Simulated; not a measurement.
# GeBrF: trial inputs and their diagnosis

Aim: try 3 inputs for GeBrF as typed, read how each ends, and find what has to change.

Program: an electronic-structure code, Gaussian basis. Level of theory: the settings change from run to run. These are calculated values, not measurements.

## Step 1: The molecule

The structure was relaxed beforehand with PBE0-D4 in a triple-zeta def2 set.

SMILES `[F][Ge][Br]`, 3 atoms, charge 0, spin multiplicity 1.

Atoms are counted from 1 here; the program's logs count them from 0.

Bond lengths: F1–Ge2 1.749 Å, Ge2–Br3 2.341 Å. Angles: F1–Ge2–Br3 98.7°.

## Step 2: Input 1

Input file in.yaml:

```yaml
crystal:
  periodic: [false, false, false]
  atoms:
    - {symbol: F, position_ang: [-0.740074, 1.253225, -0.277336]}
    - {symbol: Ge, position_ang: [-0.658657, -0.488357, -0.410040]}
    - {symbol: Br, position_ang: [1.387730, -0.829667, 0.674176]}
basis:
  gaussian: {orbitals: cc-pVTZ-PP}
hamiltonian: {xc: {name: PBE-QIDH}}
```

Command:

```sh
$ dft run in.yaml --threads 4 --pin off --events-out ev --progress --plain --max-ram 10444MiB
```

Log:

```text
Functional definition: PBE-QIDH
  name "PBE-QIDH"
  cite "Brémond, Sancho-García, Pérez-Jiménez & Adamo, J. Chem. Phys. 141, 031101 (2014) doi:10.1063/1.4890314"
  cite "Perdew, Burke & Ernzerhof, Phys. Rev. Lett. 77, 3865 (1996) doi:10.1103/PhysRevLett.77.3865"
  parameter a = 3^(-1/3)
  parameter c = 1/3
  exchange = (1 - a)*pbe_x + a*exact_x
  correlation = (1 - c)*pbe_c + c*(mp2_os + mp2_ss)
Error: <dir> the basis set cc-pVTZ-PP has no functions for F
```

It took 0.05 s on 4 threads of Arm Neoverse V1, shared host.

Diagnosis: The program refused the input. The basis set is misnamed or doesn't suit the job. To mend it, name an orbital basis set that the library holds for every element here.

## Step 3: Input 2

Input file in.yaml:

```yaml
crystal:
  periodic: [false, false, false]
  atoms:
    - {symbol: F, position_ang: [-0.740074, 1.253225, -0.277336]}
    - {symbol: Ge, position_ang: [-0.658657, -0.488357, -0.410040]}
    - {symbol: Br, position_ang: [1.387730, -0.829667, 0.674176]}
basis:
  gaussian: {orbitals: "6-311G**"}
hamiltonian: {xc: {name: BHLYP}, dispersion: d3bjatm, pseudopotentials: {relativity: scalar}}
accuracy: high
scf: {lower_state_search: full}
output: {forces: true}
```

Same command.

Log:

```text
Error: <dir> can't be read: No such file or directory (os error 2)
```

Wall time 0.05 s (4 threads of Arm Neoverse V1, shared host).

Diagnosis: The program refused the input before any cycle. Its message: «<dir> can't be read: No such file or directory (os error 2)» No basis of that name is known. What to do: choose a basis that the program's library holds for every element.

## Step 4: Input 3

Input file in.yaml:

```yaml
crystal:
  periodic: [false, false, false]
  atoms:
    - {symbol: F, position_ang: [-1.934276, 2.924505, -0.550624]}
    - {symbol: Ge, position_ang: [-1.641867, -1.347658, -0.919239]}
    - {symbol: Br, position_ang: [3.155369, -1.673328, 1.293406]}
basis:
  gaussian: {orbitals: "6-31G*"}
hamiltonian: {xc: {name: B3LYP}, dispersion: d3bjatm}
```

Same command.

Log (excerpt; [...] marks lines left out):

```text
Functional definition: B3LYP
  name "B3LYP"
  cite "Stephens, Devlin, Chabalowski & Frisch, J. Phys. Chem. 98, 11623 (1994) doi:10.1021/j100096a001"
  cite "Becke, Phys. Rev. A 38, 3098 (1988) doi:10.1103/PhysRevA.38.3098"
  cite "Lee, Yang & Parr, Phys. Rev. B 37, 785 (1988) doi:10.1103/PhysRevB.37.785"
  cite "Vosko, Wilk & Nusair, Can. J. Phys. 58, 1200 (1980) doi:10.1139/p80-159"
[...]
766 factors; integrals over basis functions are off by at most 5.1e-4 eV
[...]
mean field -129259.54832876 eV, -4750.2007858133 hartree, gradient 2.6e-6 eV, S^2 0.000000; 8 other end points of the search recorded, 0 dependent functions left out
reference -129259.54857881 eV, -4750.2007950023 hartree; 38, 38 occupied and 47, 47 virtual orbitals, 766 factors
Total energy: -129259.57040310 eV, -4750.2015970305 hartree
```

It took 8 s on 4 threads of Arm Neoverse V1, shared host.

Diagnosis: It ended without an error, which proves nothing about the input. The geometry is stretched to more than twice its size. The shortest distance is 4.30 Å (F1–Ge2), against 1.75 Å in the relaxed molecule. Its coordinates are also moved off the relaxed structure. Its energy is no property of the relaxed molecule. To mend it, use the relaxed coordinates.

## Step 5: How the tries ended

```tsv
input	level	ended	cause	time
1	PBE-QIDH/cc-pVTZ-PP	refused	the basis set is misnamed or doesn't suit the job	0.05 s
2	BHLYP/6-311G**	refused	no basis of that name is known	0.05 s
3	B3LYP/6-31G*	converged	the geometry is stretched to more than twice its size	8 s
```

2 refused, 1 converged. A refusal costs next to no computing time. The dangerous case is the input that converges on a wrong geometry, charge, spin, basis or grid: often only a look at the input shows it.
